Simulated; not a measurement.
# CaIn4Pd: a trial structure relaxed, part 2 of 3

Aim: relax CaIn4Pd from this start, structure listed in a database for this formula (Cmcm, No. 63), and see where it ends.

DFT PBE, scalar-relativistic, plane waves, PAW.

**3. The relaxation**

Edit input.yaml of step 2 so:

```diff
@@ -21,3 +21,3 @@
 kpoints:
-  mp_grid: { grid: [4, 4, 4] }
+  mp_grid: { grid: [10, 10, 6] }
 hamiltonian:
@@ -26,3 +26,2 @@
   occupations: { method: gaussian, width: 0.1 }
-  lower_state_search: "off"
 output:
@@ -31 +30,6 @@
   eigenvalues: true
+relax:
+  adjacent_minimum: "off"
+  f_tol: 0.01
+  max_steps: 80
+  cell: { stress_tol: 0.05 }
```

Run with:

```
> dft run input.yaml --threads 1 --pin off --max-ram 2560MiB --backend cpu --events-out ev --progress --plain --runs-dir out
```

What it wrote:

```text
Warning: RAYON_NUM_THREADS=1 ignored (pool sized by the plan → 1); use --threads N
Engine: dft, aarch64-unknown-linux-gnu
Pseudopotentials: kind: paw
Pseudopotential: Ca, paw, valence charge 10, recommended cutoff 420 eV (normal), Ca.paw
Pseudopotential: In, paw, valence charge 13, recommended cutoff 420 eV (normal), In.paw
Pseudopotential: Pd, paw, valence charge 18, recommended cutoff 420 eV (normal), Pd.paw
Functional definition: PBE
  parameter kappa = 0.804
  parameter beta = 0.06672455060314922
  exchange = pbe_x(kappa = kappa, mu = beta*pi^2/3)
  correlation = pbe_c(beta = beta)
Crystal: 12 atoms, lattice volume = 284.807 Å³
Basis set: ecut = 420 eV, 5589 PW (Γ), exchange–correlation on 120×120×108 points (8 copies of the dense FFT grid, shifted against one another)
Bands: 96, of which v1, the nominal top of the filled ones, is band 80 counted from 1 (79 counted from 0)
Symmetry: 8 space group operations
Space group: Cmcm (ITA 63), of the structure as read, at distance tolerance 6.6e-5 Å
k-points: 124 of 600
Non-local potential: Ca, projectors of the file, l = 0: 3, l = 1: 2, l = 2: 2
Non-local potential: In, projectors of the file, l = 0: 2, l = 1: 2, l = 2: 2, l = 3: 2
Non-local potential: Pd, projectors of the file, l = 0: 2, l = 1: 2, l = 2: 2, l = 3: 1
PAW form: soft (Blöchl's): semilocal exchange-correlation on the pseudo side does not see the compensation charge
PAW one-centre angular grid: Ca, 110 points (default); XC on 64 Gauss nodes
PAW one-centre angular grid: In, 590 points (default); XC on 64 Gauss nodes
PAW one-centre angular grid: Pd, 590 points (default); XC on 64 Gauss nodes
Initial density: superposition of atomic densities (neutral atoms: chi_scale 0, normalization atom), corrected by the library's trained network
Initial wavefunctions: pseudopotential atomic-orbital guess
Functional: x = pbe(κ = 0.804, μ = 0.2195149727645171), c = pbe(β = 0.06672455060314922)
SCF iter   1: F=—  HF=-62367.392971 eV  |F-HF|=—  |Δ(HF+E_count)|=         —  Δρ=1.96e-3  dr2=2.43e-2  ethr=1.77e-3  ⟨swp⟩=9.0  Hψ=52613  notcnv=0  defer=105
preconditioner: auto → Kerker (q_TF=auto, 2.478 Å⁻¹)  [metal: Δε(μ)=0.012 eV  Ē_g=13.941 eV  σ=0.100 eV  W_gap=0.07  n_scr=74 (ndim 8)  ℏωp=26.0 eV  f_vac=0.000  D(μ)=4.29/eV (n_scr^D=14)]
SCF iter   2: F=—  HF=-62367.393130 eV  |F-HF|=—  |Δ(HF+E_count)|=   1.59e-4  Δρ=1.20e-3  dr2=1.06e-2  ethr=1.52e-5  ⟨swp⟩=2.4  Hψ=19262  notcnv=0  defer=122
SCF iter   3: F=—  HF=-62367.391209 eV  |F-HF|=—  |Δ(HF+E_count)|=   1.92e-3  Δρ=4.11e-4  dr2=1.18e-3  ethr=6.64e-6  ⟨swp⟩=2.0  Hψ=13660  notcnv=0  defer=122
SCF iter   4: F=—  HF=-62367.390967 eV  |F-HF|=—  |Δ(HF+E_count)|=   2.42e-4  Δρ=2.30e-4  dr2=1.82e-4  ethr=7.39e-7  ⟨swp⟩=2.0  Hψ=14548  notcnv=0  defer=122
SCF iter   5: F=—  HF=-62367.390949 eV  |F-HF|=—  |Δ(HF+E_count)|=   1.79e-5  Δρ=1.16e-4  dr2=6.23e-5  ethr=1.14e-7  ⟨swp⟩=2.0  Hψ=19446  notcnv=0  defer=122
SCF iter   6: F=—  HF=-62367.390935 eV  |F-HF|=—  |Δ(HF+E_count)|=   1.40e-5  Δρ=4.42e-5  dr2=1.08e-5  ethr=3.89e-8  ⟨swp⟩=2.0  Hψ=12108  notcnv=0  defer=122
SCF iter   7: F=—  HF=-62367.390935 eV  |F-HF|=—  |Δ(HF+E_count)|=   4.94e-7  Δρ=1.38e-5  dr2=1.14e-6  ethr=6.77e-9  ⟨swp⟩=2.0  Hψ=12328  notcnv=0  defer=122
SCF iter   8: F=-62367.390935 eV  HF=-62367.390935 eV  |F-HF|=3.54e-8  |Δ(HF+E_count)|=   6.64e-8  Δρ=2.80e-6  dr2=6.23e-8  ethr=6.25e-11  ⟨swp⟩=8.9  Hψ=60230  notcnv=0
SCF 1 converged in 8 iterations: F = -62367.390935 eV  dr2 = 6.23e-8
relax step   1: F+E_penalty+E_count = -62367.39093472 eV  Δ(F+E_penalty+E_count) = +0.000e0 eV  max|allowed force component| = 1.253e-1 eV/Å  Δτ_max = 0.0000 Å  P = +1.800 GPa  Ω = 284.807 Å³  (8 SCF iters, dr2 threshold 1.00e-7 eV, accepted)
Crystal: 12 atoms, lattice volume = 296.853 Å³
Basis set: ecut = 420 eV, 5811 PW (Γ), exchange–correlation on 120×120×108 points (8 copies of the dense FFT grid, shifted against one another)
Initial density: handed on by an earlier stage of this run
Initial wavefunctions: those handed on with the density
iter 1 solved again at ethr=2.37e-4 eV; its pass at ethr=3.10e-3 eV (dr2=3.79e-1 eV) is discarded
SCF iter   1: F=—  HF=-62367.482441 eV  |F-HF|=—  |Δ(HF+E_count)|=         —  Δρ=6.68e-3  dr2=3.85e-1  ethr=2.37e-4  ⟨swp⟩=1.6  Hψ=56056  notcnv=0
preconditioner: auto → Kerker (q_TF=auto, 2.461 Å⁻¹)  [metal: Δε(μ)=0.011 eV  Ē_g=13.877 eV  σ=0.100 eV  W_gap=0.06  n_scr=84 (ndim 8)  ℏωp=25.5 eV  f_vac=0.000  D(μ)=4.03/eV (n_scr^D=14)]
SCF iter   2: F=—  HF=-62367.436571 eV  |F-HF|=—  |Δ(HF+E_count)|=   4.59e-2  Δρ=3.13e-3  dr2=4.66e-2  ethr=2.37e-4  ⟨swp⟩=2.0  Hψ=15711  notcnv=0
SCF iter   3: F=—  HF=-62367.429947 eV  |F-HF|=—  |Δ(HF+E_count)|=   6.62e-3  Δρ=1.40e-3  dr2=2.34e-2  ethr=2.91e-5  ⟨swp⟩=2.0  Hψ=13917  notcnv=0  defer=3
SCF iter   4: F=—  HF=-62367.425320 eV  |F-HF|=—  |Δ(HF+E_count)|=   4.63e-3  Δρ=3.20e-4  dr2=8.54e-4  ethr=1.46e-5  ⟨swp⟩=2.0  Hψ=13378  notcnv=0  defer=3
SCF iter   5: F=—  HF=-62367.425186 eV  |F-HF|=—  |Δ(HF+E_count)|=   1.34e-4  Δρ=8.80e-5  dr2=6.05e-5  ethr=5.34e-7  ⟨swp⟩=2.0  Hψ=13887  notcnv=0  defer=3
SCF iter   6: F=—  HF=-62367.425179 eV  |F-HF|=—  |Δ(HF+E_count)|=   7.35e-6  Δρ=2.87e-5  dr2=3.49e-6  ethr=3.78e-8  ⟨swp⟩=2.0  Hψ=13624  notcnv=0  defer=3
SCF iter   7: F=-62367.425179 eV  HF=-62367.425179 eV  |F-HF|=2.52e-8  |Δ(HF+E_count)|=   2.10e-7  Δρ=8.85e-6  dr2=3.53e-7  ethr=7.50e-10  ⟨swp⟩=9.6  Hψ=53391  notcnv=0
SCF 2 converged in 7 iterations: F = -62367.425179 eV  dr2 = 3.53e-7
relax step   2: F+E_penalty+E_count = -62367.42517870 eV  Δ(F+E_penalty+E_count) = -3.424e-2 eV  max|allowed force component| = 1.005e-1 eV/Å  Δτ_max = 0.0233 Å  P = -0.703 GPa  Ω = 296.853 Å³  energy of the carried Pulay correction = -3.372e-3 eV  (7 SCF iters, dr2 threshold 1.20e-6 eV, accepted)
Crystal: 12 atoms, lattice volume = 293.579 Å³
Basis set: ecut = 420 eV, 5747 PW (Γ), exchange–correlation on 120×120×108 points (8 copies of the dense FFT grid, shifted against one another)
iter 1 solved again at ethr=1.85e-5 eV; its pass at ethr=3.10e-3 eV (dr2=2.96e-2 eV) is discarded
SCF iter   1: F=—  HF=-62367.443380 eV  |F-HF|=—  |Δ(HF+E_count)|=         —  Δρ=2.15e-3  dr2=2.91e-2  ethr=1.85e-5  ⟨swp⟩=1.4  Hψ=50926  notcnv=0
preconditioner: auto → Kerker (q_TF=auto, 2.466 Å⁻¹)  [metal: Δε(μ)=0.006 eV  Ē_g=13.828 eV  σ=0.100 eV  W_gap=0.03  n_scr=84 (ndim 8)  ℏωp=25.6 eV  f_vac=0.000  D(μ)=4.42/eV (n_scr^D=16)]
SCF iter   2: F=—  HF=-62367.439847 eV  |F-HF|=—  |Δ(HF+E_count)|=   3.53e-3  Δρ=9.91e-4  dr2=7.71e-3  ethr=1.82e-5  ⟨swp⟩=1.8  Hψ=12166  notcnv=0
SCF iter   3: F=—  HF=-62367.438625 eV  |F-HF|=—  |Δ(HF+E_count)|=   1.22e-3  Δρ=2.38e-4  dr2=8.08e-4  ethr=4.82e-6  ⟨swp⟩=2.0  Hψ=13892  notcnv=0
SCF iter   4: F=—  HF=-62367.438520 eV  |F-HF|=—  |Δ(HF+E_count)|=   1.05e-4  Δρ=6.83e-5  dr2=6.40e-5  ethr=5.05e-7  ⟨swp⟩=2.0  Hψ=12822  notcnv=0
SCF iter   5: F=—  HF=-62367.438510 eV  |F-HF|=—  |Δ(HF+E_count)|=   1.01e-5  Δρ=2.55e-5  dr2=5.99e-6  ethr=4.00e-8  ⟨swp⟩=2.0  Hψ=14095  notcnv=0
SCF iter   6: F=-62367.438509 eV  HF=-62367.438509 eV  |F-HF|=6.43e-8  |Δ(HF+E_count)|=   7.13e-7  Δρ=7.37e-6  dr2=1.83e-7  ethr=7.50e-10  ⟨swp⟩=7.1  Hψ=47749  notcnv=0
SCF 3 converged in 6 iterations: F = -62367.438509 eV  dr2 = 1.83e-7
relax step   3: F+E_penalty+E_count = -62367.43850917 eV  Δ(F+E_penalty+E_count) = -1.333e-2 eV  max|allowed force component| = 1.373e-2 eV/Å  Δτ_max = 0.0150 Å  P = -0.052 GPa  Ω = 293.579 Å³  energy of the carried Pulay correction = -2.469e-3 eV  (6 SCF iters, dr2 threshold 1.20e-6 eV, accepted)
Crystal: 12 atoms, lattice volume = 293.422 Å³
Basis set: ecut = 420 eV, 5751 PW (Γ), exchange–correlation on 120×120×108 points (8 copies of the dense FFT grid, shifted against one another)
iter 1 solved again at ethr=2.27e-6 eV; its pass at ethr=3.10e-3 eV (dr2=3.64e-3 eV) is discarded
SCF iter   1: F=—  HF=-62367.440253 eV  |F-HF|=—  |Δ(HF+E_count)|=         —  Δρ=9.63e-4  dr2=3.74e-3  ethr=2.27e-6  ⟨swp⟩=2.0  Hψ=50658  notcnv=0
preconditioner: auto → Kerker (q_TF=auto, 2.466 Å⁻¹)  [metal: Δε(μ)=0.015 eV  Ē_g=13.847 eV  σ=0.100 eV  W_gap=0.08  n_scr=84 (ndim 8)  ℏωp=25.6 eV  f_vac=0.000  D(μ)=4.32/eV (n_scr^D=14)]
SCF iter   2: F=—  HF=-62367.439481 eV  |F-HF|=—  |Δ(HF+E_count)|=   7.72e-4  Δρ=5.30e-4  dr2=1.13e-3  ethr=2.27e-6  ⟨swp⟩=2.0  Hψ=13330  notcnv=0
SCF iter   3: F=—  HF=-62367.439175 eV  |F-HF|=—  |Δ(HF+E_count)|=   3.06e-4  Δρ=7.23e-5  dr2=3.77e-5  ethr=7.05e-7  ⟨swp⟩=2.0  Hψ=15998  notcnv=0
SCF iter   4: F=—  HF=-62367.439171 eV  |F-HF|=—  |Δ(HF+E_count)|=   4.56e-6  Δρ=1.75e-5  dr2=3.72e-6  ethr=2.35e-8  ⟨swp⟩=2.0  Hψ=18996  notcnv=0
SCF iter   5: F=—  HF=-62367.439170 eV  |F-HF|=—  |Δ(HF+E_count)|=   3.78e-7  Δρ=9.16e-6  dr2=7.02e-7  ethr=2.32e-9  ⟨swp⟩=2.5  Hψ=17997  notcnv=0
SCF iter   6: F=-62367.439170 eV  HF=-62367.439170 eV  |F-HF|=9.20e-9  |Δ(HF+E_count)|=   9.90e-8  Δρ=2.52e-6  dr2=2.40e-8  ethr=2.62e-11  ⟨swp⟩=4.0  Hψ=47472  notcnv=0
SCF 4 converged in 6 iterations: F = -62367.439170 eV  dr2 = 2.40e-8
relax step   4: F+E_penalty+E_count = -62367.43917035 eV  Δ(F+E_penalty+E_count) = -6.612e-4 eV  max|allowed force component| = 5.381e-3 eV/Å  Δτ_max = 0.0103 Å  P = -0.011 GPa  Ω = 293.422 Å³  energy of the carried Pulay correction = -2.426e-3 eV  (6 SCF iters, dr2 threshold 4.19e-8 eV, accepted)
Initial wavefunctions: pseudopotential atomic-orbital guess (no wavefunctions were taken with the density)
iter 1 solved again at ethr=3.66e-7 eV; its pass at ethr=3.10e-3 eV (dr2=5.86e-4 eV) is discarded
SCF iter   1: F=—  HF=-62367.441268 eV  |F-HF|=—  |Δ(HF+E_count)|=         —  Δρ=1.11e-4  dr2=2.26e-6  ethr=3.66e-7  ⟨swp⟩=3.0  Hψ=79278  notcnv=0
preconditioner: auto → Kerker (q_TF=auto, 2.466 Å⁻¹)  [metal: Δε(μ)=0.013 eV  Ē_g=13.847 eV  σ=0.100 eV  W_gap=0.07  n_scr=84 (ndim 8)  ℏωp=25.6 eV  f_vac=0.000  D(μ)=4.30/eV (n_scr^D=14)]
SCF iter   2: F=—  HF=-62367.441421 eV  |F-HF|=—  |Δ(HF+E_count)|=   1.53e-4  Δρ=5.57e-5  dr2=5.35e-7  ethr=1.41e-9  ⟨swp⟩=2.0  Hψ=20309  notcnv=0
SCF iter   3: F=—  HF=-62367.441469 eV  |F-HF|=—  |Δ(HF+E_count)|=   4.77e-5  Δρ=8.33e-6  dr2=3.60e-8  ethr=3.34e-10  ⟨swp⟩=3.0  Hψ=22291  notcnv=0
SCF iter   4: F=—  HF=-62367.441470 eV  |F-HF|=—  |Δ(HF+E_count)|=   8.70e-7  Δρ=6.57e-7  dr2=1.35e-9  ethr=2.25e-11  ⟨swp⟩=2.2  Hψ=19871  notcnv=0
SCF iter   5: F=—  HF=-62367.441470 eV  |F-HF|=—  |Δ(HF+E_count)|=   4.13e-9  Δρ=2.11e-7  dr2=2.98e-10  ethr=1.00e-12  ⟨swp⟩=2.6  Hψ=18165  notcnv=0
SCF iter   6: F=-62367.441470 eV  HF=-62367.441470 eV  |F-HF|=2.91e-11  |Δ(HF+E_count)|=  1.46e-11  Δρ=9.18e-8  dr2=5.30e-11  ethr=1.00e-12  ⟨swp⟩=5.5  Hψ=39859  notcnv=0
SCF 5 converged in 6 iterations: F = -62367.441470 eV  dr2 = 5.30e-11
relax step   5: F+E_penalty+E_count = -62367.44146973 eV  Δ(F+E_penalty+E_count) = -2.299e-3 eV  max|allowed force component| = 5.398e-3 eV/Å  Δτ_max = 0.0000 Å  P = -0.017 GPa  Ω = 293.422 Å³  stress off target by 4.96e-2 GPa  SCF on the basis re-selected at this cell (its energy is not comparable with the rows above)  (6 SCF iters)
basis re-selected at this cell: Δ(F+E_penalty+E_count) = -2.299e-3 eV, ΔP = -0.006 GPa vs the last step (what re-selecting the basis moved, of the pressure what is left beyond the Pulay correction that the steps carried, after the strain that the cell walked since its last selection, with what the two solves' SCF thresholds leave and, on support functions, any second-order correction that the steps lacked; it is no measure of the basis error at this ecutwfc). This SCF's stress stands 4.96e-2 GPa from its target on what of the cell is left free (relax.cell.stress_tol is 5.00e-2 GPa) and its largest allowed force component is 5.40e-3 eV/Å (relax.f_tol is 1.00e-2 eV/Å): within both
SCF converged after 6 iterations
Free energy (F): -62367.441470 eV
Harris-Foulkes:  -62367.441470 eV  (|F-HF|=2.91e-11)
Internal energy: -62367.419980 eV  (E = F + TS)
E sigma→0 (E₀):  -62367.430725 eV
Entropy (-TS):   -0.021490 eV (-1.791 meV/atom)
Fermi energy:    10.863276 eV
--- Per-component energies (eV) ---
  E_band       = -962.207883
  E_kinetic    = 3525.582327
  E_local      = -16755.919571  (includes V_loc(G=0)·N_el)
  E_nonlocal   = 3490.301756
  E_hartree    = 6773.190735
  E_xc         = -2339.097474
  E_vxc        = -1566.134291  (∫ρ·V_xc dr)
  E_paw        = -42447.905167  (= ΣΔE_a)
  E_vpaw       = -3202.419772  (= ΣTr[D̂ρ^β])
  E_aug_tail   = 0.000613  (compensation charges beyond the density's cutoff)
  E_ewald      = -14613.573198
  E_smearing   = -0.021490  (= −TS)
  E_closure    = 0.000000  (closes the sum)
  Σ components = -62367.441470   (vs F -62367.441470, Δ=0.00e0)
--- Forces (eV/Å), atoms counted from 1 ---
  atom   1  Ca     0.00000000    -0.00345935     0.00000000
  atom   2  Ca     0.00000000     0.00345935     0.00000000
  atom   3  In     0.00000000     0.00010671    -0.00115639
  atom   4  In    -0.00000000    -0.00010671     0.00115639
  atom   5  In     0.00000000    -0.00010671    -0.00115639
  atom   6  In     0.00000000     0.00010671     0.00115639
  atom   7  In     0.00000000    -0.00455990     0.00000000
  atom   8  In     0.00000000     0.00455990     0.00000000
  atom   9  In     0.00000000     0.00000000     0.00000000
  atom  10  In     0.00000000     0.00000000     0.00000000
  atom  11  Pd     0.00000000    -0.00539795     0.00000000
  atom  12  Pd     0.00000000     0.00539795     0.00000000
  max |Σ_I F_I| component: 8.67e-19 eV/Å
--- Stress (GPa, compression-positive) ---
       -0.049579       0.000000       0.000000
        0.000000      -0.023126       0.000000
        0.000000       0.000000       0.023008
  P = ⅓ Tr σ = -0.0166 GPa (-0.166 kbar)
--- Band table (eV; the first three rows and the last of 124) ---
  k-point 0: bands = ["-73.7265", "-73.7265", "-39.4772", "-39.4771", "-39.4692", "-39.4688", "-39.4585", "-39.4584", "-30.6652", "-30.6651", "-11.7278", "-11.7268", "-11.6643", "-11.6631", "-11.6479", "-11.6479", "-3.9400", "-3.8365", "-3.8243", "-3.8077", "-3.7685", "-3.7499", "-3.7293", "-3.6967", "-3.6936", "-3.6933", "-3.6703", "-3.6641", "-3.6596", "-3.6468", "-3.6403", "-3.6087", "-3.6042", "-3.6026", "-3.5706", "-3.5695", "-3.5688", "-3.5574", "-3.5560", "-3.5462", "-3.5456", "-3.5243", "-3.5236", "-3.5178", "-3.4828", "-3.4642", "-3.4444", "-3.4371", "-3.4004", "-3.3868", "-3.3659", "-3.3627", "-3.3564", "-3.3364", "-3.3014", "-3.2885", "1.8808", "3.5762", "3.9366", "4.4191", "6.0633", "6.1125", "6.2216", "6.7999", "7.2008", "7.3007", "7.3847", "7.6788", "7.9370", "7.9537", "7.9663", "8.0069", "8.4363", "8.7044", "8.8937", "10.2219", "10.3437", "10.4734", "11.7209", "12.2427", "12.3058", "12.5025", "12.7112", "12.8330", "12.9836", "13.0054", "13.3151", "13.3327", "13.5032", "13.5490", "13.7465", "13.8452", "14.2206", "14.2623", "14.2851", "14.5310"]
  k-point 1: bands = ["-73.7265", "-73.7265", "-39.4772", "-39.4771", "-39.4692", "-39.4688", "-39.4585", "-39.4585", "-30.6652", "-30.6651", "-11.7278", "-11.7269", "-11.6642", "-11.6632", "-11.6479", "-11.6479", "-3.9326", "-3.8302", "-3.8225", "-3.8020", "-3.7714", "-3.7630", "-3.7490", "-3.7135", "-3.6968", "-3.6920", "-3.6688", "-3.6515", "-3.6468", "-3.6444", "-3.6304", "-3.6237", "-3.6070", "-3.5935", "-3.5778", "-3.5711", "-3.5627", "-3.5584", "-3.5527", "-3.5461", "-3.5441", "-3.5178", "-3.5152", "-3.5092", "-3.4801", "-3.4649", "-3.4460", "-3.4397", "-3.3991", "-3.3914", "-3.3804", "-3.3793", "-3.3425", "-3.3319", "-3.3065", "-3.2874", "1.9508", "3.3434", "4.0070", "4.5726", "5.5638", "5.9628", "6.6819", "6.9397", "7.2205", "7.3327", "7.3767", "7.6950", "7.8902", "7.8958", "7.9193", "8.0449", "8.3814", "8.7855", "9.4061", "10.2959", "10.3826", "10.3934", "11.7540", "11.9387", "12.2230", "12.3131", "12.4643", "12.6885", "12.6935", "12.8901", "12.9758", "13.1591", "13.6722", "13.8933", "13.9674", "14.1026", "14.1380", "14.2265", "14.3160", "14.4067"]
  k-point 2: bands = ["-73.7265", "-73.7265", "-39.4772", "-39.4771", "-39.4691", "-39.4689", "-39.4585", "-39.4585", "-30.6652", "-30.6652", "-11.7276", "-11.7271", "-11.6640", "-11.6634", "-11.6479", "-11.6479", "-3.9110", "-3.8369", "-3.8140", "-3.7875", "-3.7863", "-3.7800", "-3.7514", "-3.7440", "-3.6965", "-3.6914", "-3.6654", "-3.6540", "-3.6488", "-3.6475", "-3.6381", "-3.6180", "-3.5968", "-3.5930", "-3.5759", "-3.5736", "-3.5636", "-3.5532", "-3.5389", "-3.5375", "-3.5339", "-3.5141", "-3.4978", "-3.4871", "-3.4731", "-3.4641", "-3.4507", "-3.4479", "-3.4242", "-3.4138", "-3.3929", "-3.3660", "-3.3560", "-3.3206", "-3.3104", "-3.2884", "2.1571", "2.9075", "4.2163", "4.8604", "5.0259", "5.6159", "7.0212", "7.2234", "7.2544", "7.3373", "7.4260", "7.7400", "7.7405", "7.8691", "7.9458", "8.1493", "8.2646", "9.5613", "9.7523", "10.3271", "10.4467", "10.4721", "11.3272", "11.7233", "11.9544", "12.0594", "12.1399", "12.1730", "12.4100", "12.5366", "12.9704", "13.2254", "13.5450", "13.6606", "13.8953", "13.9589", "14.4612", "14.5005", "14.6106", "14.6821"]
  k-point 123: bands = ["-73.7265", "-73.7265", "-39.4771", "-39.4771", "-39.4690", "-39.4690", "-39.4585", "-39.4585", "-30.6652", "-30.6652", "-11.7274", "-11.7274", "-11.6637", "-11.6637", "-11.6479", "-11.6479", "-3.8790", "-3.8790", "-3.8154", "-3.8154", "-3.7725", "-3.7725", "-3.7240", "-3.7240", "-3.7013", "-3.7013", "-3.6748", "-3.6748", "-3.6567", "-3.6567", "-3.6293", "-3.6293", "-3.6112", "-3.6112", "-3.5814", "-3.5814", "-3.5381", "-3.5381", "-3.5158", "-3.5158", "-3.4964", "-3.4964", "-3.4947", "-3.4947", "-3.4902", "-3.4902", "-3.4468", "-3.4468", "-3.3830", "-3.3830", "-3.3706", "-3.3706", "-3.3675", "-3.3675", "-3.3235", "-3.3235", "2.6811", "2.6811", "3.7188", "3.7188", "6.2945", "6.2945", "6.8682", "6.8682", "7.5187", "7.5187", "7.5646", "7.5646", "7.7974", "7.7974", "8.4695", "8.4695", "8.8346", "8.8346", "9.6195", "9.6195", "10.2885", "10.2885", "10.5677", "10.5677", "12.0596", "12.0596", "12.1796", "12.1796", "12.8640", "12.8640", "13.5049", "13.5049", "13.8393", "13.8393", "13.9652", "13.9652", "14.2238", "14.2238", "14.5583", "14.5583"]
--- Relaxed structure (4 steps of the walk, 4 accepted, 1 SCFs on fresh bases) ---
  F+E_penalty+E_count = -62367.44146973 eV   max|allowed force component| = 5.398e-3 eV/Å   (the final SCF, on the basis selected at the relaxed cell)
  cell:  # Å, volume = 293.4221 Å³
    - [2.263459087677395, -8.45755220130029, 0.0]
    - [2.263459087677395, 8.45755220130029, 0.0]
    - [0.0, 0.0, 7.663822298315089]
  atoms:
    - { symbol: Ca, position: [0.12813244967574972, 0.8718675503242501, 0.7499999999999999] }
    - { symbol: Ca, position: [0.8718675503242501, 0.12813244967574972, 0.24999999999999994] }
    - { symbol: In, position: [0.3172080572857772, 0.6827919427142226, 0.9509902217907832] }
    - { symbol: In, position: [0.6827919427142226, 0.3172080572857772, 0.049009778209216676] }
    - { symbol: In, position: [0.6827919427142226, 0.3172080572857772, 0.45099022179078324] }
    - { symbol: In, position: [0.3172080572857772, 0.6827919427142226, 0.5490097782092166] }
    - { symbol: In, position: [0.9343784279673889, 0.06562157203261132, 0.7499999999999999] }
    - { symbol: In, position: [0.06562157203261132, 0.9343784279673889, 0.24999999999999994] }
    - { symbol: In, position: [0.49999999999999994, 0.49999999999999994, 3.831412725105536e-20] }
    - { symbol: In, position: [0.49999999999999994, 0.49999999999999994, 0.4999999999999999] }
    - { symbol: Pd, position: [0.7730693523042618, 0.22693064769573817, 0.7499999999999999] }
    - { symbol: Pd, position: [0.22693064769573817, 0.7730693523042618, 0.24999999999999994] }
```

Wall time 22 min (1 thread of Arm Neoverse V1, shared host); peak memory 2.2 GiB.

Step by step:

```
step  E - E(step 1) (eV/cell)  largest force component (eV/Å)  pressure (GPa)  volume (Å³)
   1                   0.0000                          0.1253            1.80       284.81
   2                  -0.0342                          0.1005           -0.70       296.85
   3                  -0.0476                          0.0137           -0.05       293.58
   4                  -0.0482                          0.0054           -0.01       293.42
   5                  -0.0505                          0.0054           -0.02       293.42
```

Step 1 is the start. Step 5 repeats the geometry before it on a plane-wave basis chosen anew for that cell, so its energy need not be comparable with the rows above.

Lengths and angles in the start's conventional setting:

|  | before | after | change |
| --- | --- | --- | --- |
| a (Å) | 4.505 | 4.527 | +0.5 % |
| b (Å) | 16.755 | 16.915 | +1.0 % |
| c (Å) | 7.546 | 7.664 | +1.6 % |
| volume (Å³/atom) | 23.73 | 24.45 | +3.0 % |
| shortest distance (Å) | 2.689 | 2.729 | +1.5 % |
| space group (0.01 Å) | Cmcm | Cmcm | same |

The run keeps the 8 symmetry operations of the start, so it could not have lowered the symmetry.

[end of part 2 of 3]
